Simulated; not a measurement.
# SnO2 (P4_2/mnm): Sc in place of Sn, part 2 of 3

What happens around Sc in place of Sn in SnO2 (P4_2/mnm)? The defect sits in a supercell of 24 host atoms, whose cell is held, in several charge states.

DFT PBEsol, scalar-relativistic, plane waves, PAW. The steps go on from the part before.

**6. The log goes on: Sc_Sn, charge +0, atoms relaxed at the host's cell**

Output, continued:

```text
SCF iter   4: F=—  HF=-52736.508658 eV  |F-HF|=—  |Δ(HF+E_count)|=   1.25e-6  Δρ=6.88e-6 (↑6.49e-6 ↓6.88e-6)  dr2=1.17e-6  dr2_m=2.39e-9  M=0.174 μB ∫|m|=0.191 μB  β_m=0.70  ethr=3.56e-9  ⟨swp⟩=2.1  Hψ=3231  notcnv=0  defer=266
SCF iter   5: F=—  HF=-52736.508658 eV  |F-HF|=—  |Δ(HF+E_count)|=   1.93e-7  Δρ=3.60e-6 (↑3.38e-6 ↓3.60e-6)  dr2=1.96e-7  dr2_m=2.30e-10  M=0.174 μB ∫|m|=0.191 μB  β_m=0.75  ethr=5.70e-10  ⟨swp⟩=2.0  Hψ=3116  notcnv=0  defer=266
SCF iter   6: F=—  HF=-52736.508658 eV  |F-HF|=—  |Δ(HF+E_count)|=   2.79e-8  Δρ=3.15e-6 (↑2.84e-6 ↓3.15e-6)  dr2=1.50e-7  dr2_m=1.52e-10  M=0.174 μB ∫|m|=0.191 μB  β_m=0.66  ethr=4.88e-11  ⟨swp⟩=13.5  Hψ=13218  notcnv=0
SCF iter   7: F=-52736.508658 eV  HF=-52736.508658 eV  |F-HF|=2.72e-9  |Δ(HF+E_count)|=   1.78e-8  Δρ=9.54e-7 (↑7.94e-7 ↓9.54e-7)  dr2=1.17e-8  dr2_m=1.03e-10  M=0.174 μB ∫|m|=0.191 μB  ethr=4.88e-11  ⟨swp⟩=6.6  Hψ=11443  notcnv=0
SCF 4 converged in 7 iterations: F = -52736.508658 eV  dr2 = 1.17e-8
relax step   4: F+E_penalty+E_count = -52736.50865821 eV  Δ(F+E_penalty+E_count) = -1.706e-4 eV  max|allowed force component| = 5.436e-3 eV/Å  Δτ_max = 0.0021 Å  (7 SCF iters, accepted)
SCF converged after 7 iterations
Magnetization: 0.1737 μB (102.5868 up, 102.4132 down)
Absolute magnetization: 0.1913 μB (∫|ρ↑−ρ↓|, with the PAW one-centre terms)
Spin contamination: 0.0005 ħ² per cell (⟨S²⟩ above its minimum at these occupations)
Per-site moments (μB) at R_I (Å): [(-0.001492805656124343, 0.8509914275737637), (-0.00014307918032065503, 0.8469724665649674), (-7.701792237481159e-5, 0.8520167628786434), (-0.00014307918032079988, 0.8469724665649674), (-0.0002015266377475588, 0.8435389181948132), (-0.00020152663774753972, 0.8435389181948126), (-0.0001621300177700641, 0.8469365103033044), (-0.0001621300177701168, 0.8469365103033044), (0.01886715565678084, 0.8469365103033044), (0.005451372020442729, 0.8506564604753974), (0.0074569642885776374, 0.8520167628786439), (0.005451372020442729, 0.850656460475398), (0.01886715565678089, 0.8469365103033044), (0.00545137202044268, 0.8506564604753986), (0.007456964288577628, 0.8520167628786434), (0.005451372020442747, 0.850656460475398), (0.018839054302393292, 0.8435389181948132), (0.018839054302393358, 0.8435389181948135), (0.0028475349406285933, 0.8528555340821034), (0.0028475349406284914, 0.8528555340821031), (0.018839054302393354, 0.8435389181948132), (0.01883905430239316, 0.8435389181948126), (0.002847534940628444, 0.8528555340821036), (0.002847534940628614, 0.8528555340821034)]
Free energy (F): -52736.508658 eV
Harris-Foulkes:  -52736.508658 eV  (|F-HF|=2.72e-9)
Internal energy: -52736.506936 eV  (E = F + TS)
E sigma→0 (E₀):  -52736.507797 eV
Entropy (-TS):   -0.001722 eV (-0.072 meV/atom)
Fermi energy:    8.366068 eV
--- Per-component energies (eV) ---
  E_band       = -666.321094
  E_kinetic    = 4388.788671
  E_local      = -11691.055344  (includes V_loc(G=0)·N_el)
  E_nonlocal   = 662.973053
  E_hartree    = 5773.811171
  E_xc         = -3902.283765
  E_vxc        = -2281.899437  (∫ρ·V_xc dr)
  E_paw        = -31905.570156  (= ΣΔE_a)
  E_vpaw       = -3292.792675  (= ΣTr[D̂ρ^β])
  E_aug_tail   = 0.039569  (compensation charges beyond the density's cutoff)
  E_ewald      = -16065.897646
  E_core_change = 2.687510  (= ΣΔE_core)
  E_smearing   = -0.001722  (= −TS)
  E_closure    = -0.000000  (closes the sum)
  Σ components = -52736.508658   (vs F -52736.508658, Δ=0.00e0)
--- Forces (eV/Å), atoms counted from 1 ---
  atom   1  Sc     0.00000000    -0.00000000     0.00000000
  atom   2  Sn     0.00000000     0.00000000    -0.00297217
  atom   3  Sn     0.00000000     0.00000000     0.00000000
  atom   4  Sn     0.00000000     0.00000000     0.00297217
  atom   5  Sn     0.00000000     0.00000000     0.00024441
  atom   6  Sn     0.00000000     0.00000000    -0.00024441
  atom   7  Sn    -0.00000000     0.00000000     0.00184224
  atom   8  Sn     0.00000000     0.00000000    -0.00184224
  atom   9  O     -0.00543562     0.00543562     0.00000000
  atom  10  O     -0.00053900     0.00053900     0.00074114
  atom  11  O     -0.00102521     0.00102521     0.00000000
  atom  12  O     -0.00053900     0.00053900    -0.00074114
  atom  13  O      0.00543562    -0.00543562     0.00000000
  atom  14  O      0.00053900    -0.00053900     0.00074114
  atom  15  O      0.00102521    -0.00102521     0.00000000
  atom  16  O      0.00053900    -0.00053900    -0.00074114
  atom  17  O     -0.00000747    -0.00000747     0.00100092
  atom  18  O     -0.00000747    -0.00000747    -0.00100092
  atom  19  O     -0.00069920    -0.00069920     0.00103582
  atom  20  O     -0.00069920    -0.00069920    -0.00103582
  atom  21  O      0.00000747     0.00000747     0.00100092
  atom  22  O      0.00000747     0.00000747    -0.00100092
  atom  23  O      0.00069920     0.00069920     0.00103582
  atom  24  O      0.00069920     0.00069920    -0.00103582
  max |Σ_I F_I| component: 2.82e-18 eV/Å
--- Band table (eV; the first three rows and the last of 16) ---
  k-point 0 ↑: bands = ["-38.1832", "-17.1178", "-17.0128", "-17.0121", "-12.1731", "-11.9475", "-11.9129", "-11.7393", "-11.7089", "-11.6929", "-11.6634", "-11.6367", "-11.6240", "-11.6136", "-11.4898", "-11.4466", "-11.3824", "-11.2273", "-11.1966", "-11.1770", "-11.1192", "-11.1187", "-11.1055", "-11.1029", "-11.0722", "-11.0598", "-11.0455", "-11.0295", "-11.0188", "-11.0145", "-11.0132", "-11.0105", "-11.0085", "-11.0080", "-11.0046", "-11.0001", "-10.9884", "-10.9649", "-10.9562", "-9.9146", "-8.6217", "-8.3258", "-8.3170", "-8.2486", "-8.1718", "-8.0956", "-7.8142", "-7.7375", "-7.6354", "-7.6053", "-7.3386", "-7.1987", "-6.9244", "-6.5156", "-6.4882", "0.7238", "1.6066", "1.6444", "1.7803", "1.9234", "2.2180", "4.0899", "4.5088", "4.6350", "4.7352", "4.7941", "4.8017", "4.8405", "4.9344", "4.9845", "5.0028", "5.3235", "5.3265", "5.4847", "5.5140", "5.5653", "5.8246", "5.9813", "6.0079", "6.1819", "6.3394", "6.4761", "6.4939", "6.6660", "7.0039", "7.1316", "7.2151", "7.3657", "7.3788", "7.4909", "7.4961", "7.5590", "7.7213", "7.7629", "7.7963", "7.8569", "7.9047", "7.9159", "7.9307", "7.9511", "8.0769", "8.2429", "8.7486", "10.2806", "13.1615", "13.5680", "13.6860", "13.9139", "14.1683", "14.2338", "14.4052", "14.7586", "14.9138", "15.3883", "15.4568", "16.1086", "16.4440", "17.3808", "17.4037", "17.7414", "17.8418", "18.3806", "18.4174", "18.7641", "19.0296", "19.1296", "19.1440", "19.1546"]
  k-point 1 ↑: bands = ["-38.1832", "-17.1179", "-17.0128", "-17.0121", "-12.0768", "-11.9193", "-11.9161", "-11.9149", "-11.8731", "-11.7932", "-11.6978", "-11.6144", "-11.5287", "-11.4454", "-11.4252", "-11.3758", "-11.3117", "-11.2643", "-11.2173", "-11.1893", "-11.1602", "-11.1196", "-11.1178", "-11.0825", "-11.0567", "-11.0516", "-11.0457", "-11.0308", "-11.0219", "-11.0206", "-11.0164", "-11.0130", "-11.0056", "-11.0042", "-11.0030", "-10.9859", "-10.9826", "-10.9805", "-10.9635", "-9.7524", "-9.1928", "-8.4915", "-8.2477", "-8.1985", "-8.1820", "-7.9311", "-7.8079", "-7.7554", "-7.6620", "-7.2499", "-7.2161", "-7.1329", "-6.9235", "-6.6055", "-6.5883", "0.6477", "0.8056", "1.0723", "1.9702", "2.8875", "3.0784", "3.8686", "4.1368", "4.2390", "4.6776", "4.8654", "4.8996", "4.9138", "5.0262", "5.0419", "5.2797", "5.3862", "5.5537", "5.6372", "5.7533", "5.8208", "5.8285", "5.9643", "5.9963", "6.1888", "6.2937", "6.3893", "6.4097", "6.4258", "6.5601", "6.6832", "7.0949", "7.2112", "7.2861", "7.3971", "7.5589", "7.7350", "7.7700", "7.7829", "7.7973", "7.8444", "7.8545", "7.9097", "7.9759", "8.0264", "8.0298", "8.2030", "8.5310", "11.5391", "12.8737", "13.1636", "13.3204", "13.6434", "14.1693", "14.2703", "14.3964", "14.8889", "15.5014", "15.5885", "15.9776", "16.2775", "16.4686", "16.6057", "17.0612", "17.6892", "17.6955", "17.7980", "17.8884", "18.0793", "18.5211", "19.1815", "19.3807", "19.5035"]
  k-point 2 ↑: bands = ["-38.1832", "-17.1169", "-17.0131", "-17.0128", "-12.0859", "-12.0621", "-11.9107", "-11.8886", "-11.8146", "-11.8015", "-11.6898", "-11.6361", "-11.5154", "-11.4301", "-11.3764", "-11.3361", "-11.2618", "-11.2606", "-11.2170", "-11.1780", "-11.1490", "-11.1208", "-11.1162", "-11.0879", "-11.0672", "-11.0475", "-11.0392", "-11.0264", "-11.0262", "-11.0195", "-11.0139", "-11.0114", "-11.0053", "-11.0017", "-10.9979", "-10.9928", "-10.9841", "-10.9811", "-10.9649", "-9.7039", "-9.0353", "-8.7338", "-8.5674", "-8.3675", "-8.1162", "-8.0605", "-7.9231", "-7.8169", "-7.6893", "-7.1568", "-7.1502", "-6.9151", "-6.7363", "-6.5691", "-6.4351", "1.0250", "1.2315", "1.7433", "1.8581", "2.1607", "2.7204", "3.6800", "3.8210", "4.1669", "4.3913", "4.4081", "4.4683", "4.4687", "4.8417", "4.9694", "5.0751", "5.2465", "5.2519", "5.5057", "5.7678", "5.7993", "5.8210", "5.8756", "6.0665", "6.3397", "6.5979", "6.9207", "6.9690", "7.0002", "7.0955", "7.1703", "7.2879", "7.2889", "7.3363", "7.4848", "7.5041", "7.6106", "7.6466", "7.6739", "7.6828", "7.7554", "7.8151", "7.8822", "7.9399", "8.0188", "8.1270", "8.2865", "8.5053", "11.5457", "13.0801", "13.5998", "13.7762", "13.9887", "14.2500", "14.2860", "14.3718", "14.7679", "14.9844", "15.5563", "15.7424", "16.4888", "16.5291", "16.6760", "16.8740", "17.2566", "17.4816", "17.9560", "17.9617", "18.6150", "18.7733", "18.8875", "19.0148", "19.3483"]
  k-point 7 ↓: bands = ["-38.1852", "-17.1182", "-17.0154", "-17.0147", "-12.0927", "-12.0621", "-12.0318", "-11.8770", "-11.8508", "-11.7652", "-11.7018", "-11.5781", "-11.4000", "-11.3988", "-11.3667", "-11.3471", "-11.2482", "-11.2266", "-11.2036", "-11.1908", "-11.1292", "-11.1154", "-11.1085", "-11.0962", "-11.0773", "-11.0736", "-11.0338", "-11.0239", "-11.0160", "-11.0154", "-11.0151", "-11.0144", "-11.0077", "-11.0049", "-11.0002", "-10.9981", "-10.9957", "-10.9591", "-10.9551", "-9.5795", "-8.8584", "-8.8051", "-8.7457", "-8.6922", "-8.4861", "-8.2450", "-8.0322", "-7.5295", "-7.1599", "-7.1406", "-6.9533", "-6.8511", "-6.7339", "-6.5794", "-6.4366", "1.4257", "1.7585", "1.8336", "2.1137", "2.1604", "2.1898", "3.2633", "3.6663", "3.6993", "4.0404", "4.0460", "4.2465", "4.4163", "4.7305", "4.9269", "5.0636", "5.2727", "5.3988", "5.4296", "5.5666", "5.8228", "6.0771", "6.4765", "6.4774", "6.6612", "6.8193", "6.8597", "7.1063", "7.1093", "7.1449", "7.1633", "7.2505", "7.3364", "7.4403", "7.4587", "7.4641", "7.5247", "7.5732", "7.6158", "7.6708", "7.7910", "7.8437", "7.9683", "7.9976", "8.0806", "8.0835", "8.1543", "8.3779", "11.9986", "13.3983", "13.6228", "13.9501", "13.9966", "14.1152", "14.2843", "14.3230", "14.7844", "15.1396", "15.4508", "15.9469", "16.2676", "16.6701", "17.0754", "17.0902", "17.3739", "17.4564", "17.7757", "17.8648", "18.2469", "18.3850", "18.5753", "18.9447", "19.2995"]
--- Relaxed structure (4 steps of the walk, 4 accepted, 0 SCFs on fresh bases) ---
  F+E_penalty+E_count = -52736.50865821 eV   max|allowed force component| = 5.436e-3 eV/Å
  atoms:
    - { symbol: Sc, position: [0.6250000000000001, 0.125, 0.25] }
    - { symbol: Sn, position: [0.8736186386846101, 0.37361863868461004, 0.7472372773692201] }
    - { symbol: Sn, position: [0.125, 0.6250000000000001, 0.25] }
    - { symbol: Sn, position: [0.37638136131539, 0.8763813613153901, 0.75276272263078] }
    - { symbol: Sn, position: [0.4988879094253427, 0.4988879094253427, -0.002224181149314768] }
    - { symbol: Sn, position: [0.7511120905746574, 0.7511120905746574, 0.5022241811493147] }
    - { symbol: Sn, position: [0.0018856573040790538, 0.0018856573040790538, 0.0037713146081581076] }
    - { symbol: Sn, position: [0.24811434269592095, 0.24811434269592095, 0.4962286853918419] }
    - { symbol: O, position: [0.9309214308751669, 0.125, 0.25] }
    - { symbol: O, position: [0.1791377127906461, 0.3733371689725977, 0.7466743379451954] }
    - { symbol: O, position: [0.4312900268838128, 0.6250000000000001, 0.25] }
    - { symbol: O, position: [0.6824633748454507, 0.8766628310274024, 0.7533256620548046] }
    - { symbol: O, position: [0.31907856912483323, 0.125, 0.25] }
    - { symbol: O, position: [0.5675366251545493, 0.37333716897259767, 0.7466743379451954] }
    - { symbol: O, position: [0.8187099731161873, 0.625, 0.25] }
    - { symbol: O, position: [0.07086228720935395, 0.8766628310274024, 0.7533256620548046] }
    - { symbol: O, position: [0.4983268851321277, 0.19508642817276836, -0.0033462297357448774] }
    - { symbol: O, position: [0.7516731148678725, 0.4484326579085132, 0.5033462297357449] }
    - { symbol: O, position: [-8.196347387001903e-6, 0.6930218332706043, -1.6392694774003806e-5] }
    - { symbol: O, position: [0.25000819634738697, 0.9430382259653785, 0.5000163926947739] }
    - { symbol: O, position: [0.4983268851321278, 0.801567342091487, -0.0033462297357448774] }
    - { symbol: O, position: [0.7516731148678726, 0.054913571827231666, 0.5033462297357449] }
    - { symbol: O, position: [-8.196347387001903e-6, 0.30696177403462166, -1.6392694774003806e-5] }
    - { symbol: O, position: [0.25000819634738697, 0.5569781667293956, 0.5000163926947739] }
--- Löwdin populations: 24 sites ---
  site symbol       q [e]    m [muB]
     0     Sc      9.7514    -0.0041
     1     Sn     12.3002    -0.0011
     2     Sn     12.2990    -0.0005
     3     Sn     12.3002    -0.0011
     4     Sn     12.3048    -0.0013
     5     Sn     12.3048    -0.0013
     6     Sn     12.2990    -0.0011
     7     Sn     12.2990    -0.0011
     8      O      6.7368     0.0222
     9      O      6.7651     0.0061
    10      O      6.7640     0.0085
    11      O      6.7651     0.0061
    12      O      6.7368     0.0222
    13      O      6.7651     0.0061
    14      O      6.7640     0.0085
    15      O      6.7651     0.0061
    16      O      6.7440     0.0220
    17      O      6.7440     0.0220
    18      O      6.7709     0.0032
    19      O      6.7709     0.0032
    20      O      6.7440     0.0220
    21      O      6.7440     0.0220
    22      O      6.7709     0.0032
    23      O      6.7709     0.0032
  spilling = 0.004977 (of n_electrons = 205.000000)
```

Wall time 34 s (8 threads of Arm Neoverse V2, shared host); peak memory 1.7 GiB.

Relaxation path:

| step | energy from step 1 (eV/cell) | largest force component (eV/Å) |
| --- | --- | --- |
| 1 | 0.0000 | 0.5482 |
| 2 | -0.0556 | 0.1383 |
| 3 | -0.0598 | 0.0331 |
| 4 | -0.0600 | 0.0054 |

Step 1 is the start.

The largest move, 0.03 Å, is shared by several atoms, O21 among them.

Result: free energy -52736.509 eV, no gap on the mesh, cell moment 0.17 μB.

Density in a lattice plane of the grid's cell (edges 6.74 and 6.74 Å, at 0.250 of the third edge), which holds Sc and Sn and O.

Ten even steps from ' ' (0.03 e/Å³) to '@' (13.70 e/Å³):
```
                                                
                                                
                                                
                                                
                                                
  ..::--::..      ..::..              ..::..    
  ::##@@##::    ..::====::          ::====::..  
  ::##@@**::    ..::====::          ::====::..  
  ..::--::..      ..::..              ..::..    
                                                
                                                
                                                
                                                
                                                
                                                
              ..::..      ..::--::..      ..::..
::          ::====--..    ::==++==::    ..--====
::          ::====::..    ::==++==::    ..--====
              ..::..      ..::--::..      ..::..
                                                
```
Columns run along the first of these edges and rows up along the second, over one cell in 24 and 20 even steps from the bottom left corner. Atoms in the plane (fractional): Sc at (0.62, 0.12), Sn at (0.12, 0.62), O at (0.93, 0.13), O at (0.43, 0.62), O at (0.32, 0.12), O at (0.82, 0.62).

ELF in the same plane.

Ten even steps from ' ' (0.00) to '@' (0.84):
```
::..      ..::--==--::                  ::--==--
                                                
                                                
  ..........    ..--====::..        ::====--..  
..::::::::::..::++%%@@%%##==..  ..==##%%@@%%++::
::::..  ..::::--%%@@@@@@@@**::  ::##@@@@@@@@%%--
::..      ..::==@@%%++**@@##--..--%%%%**++%%@@==
::..      ..::==@@%%++**@@##--..--%%%%****%%@@==
::::..  ..::::--%%@@@@@@@@**::  ::**@@@@@@@@%%--
..::::::::::..::++%%@@@@##==..  ..==##@@@@%%++::
  ..........    ..--====::..      ..::====--..  
                                                
                                                
::..        ::====--::                  ::--==--
##==..  ..--**%%%%%%**::  ..==++==..  ..**%%%%%%
@@**::..::##@@@@@@@@%%--..**%%%%%%##::--%%@@@@@@
@@%%--..--%%%%**++@@@@==--%%++::++%%==--@@@@++**
@@%%--..--%%%%****@@@@==--%%++::++%%==--@@@@++**
@@**::..::**@@@@@@@@%%--..**%%%%%%##::--%%@@@@@@
##==..  ..==##%%@@%%**::  ..==++==..  ..**%%@@%%
```
Columns run along the first of these edges and rows up along the second, over one cell in 24 and 20 even steps from the bottom left corner. Atoms in the plane (fractional): Sc at (0.62, 0.12), Sn at (0.12, 0.62), O at (0.93, 0.13), O at (0.43, 0.62), O at (0.32, 0.12), O at (0.82, 0.62).

Both are smooth fields of the valence electrons: close to the nuclei they are not physical.

Spin density (up less down) in a lattice plane of the grid's cell (edges 6.74 and 6.74 Å, at 0.250 of the third edge), which holds Sc and Sn and O.

Ten even steps from ' ' (0.00 e/Å³) to '@' (0.03 e/Å³):
```
                                                
                                                
                                                
                                                
                                                
                  ..--::..          ..::--..    
                  ..==--            ..--==..    
                  ..==--            ..--==..    
                  ..--::            ..::--..    
                                                
                                                
                                                
                                                
                                                
..          ........                      ......
::          ::**##--                      ::****
..          ::%%@@--                      --@@##
..          ::%%@@--                      --@@##
::          ::**##--                      --##**
            ........                      ......
```
Columns run along the first of these edges and rows up along the second, over one cell in 24 and 20 even steps from the bottom left corner. Atoms in the plane (fractional): Sc at (0.62, 0.12), Sn at (0.12, 0.62), O at (0.93, 0.13), O at (0.43, 0.62), O at (0.32, 0.12), O at (0.82, 0.62).

The highest ELF values outside the cores: 0.86 beside O, off the lines to its neighbours, 0.7 Å from O; 0.86 in the shell around O, 0.6 Å from O; 0.86 on the O–Sc line, 0.7 Å from O.

[end of part 2 of 3]
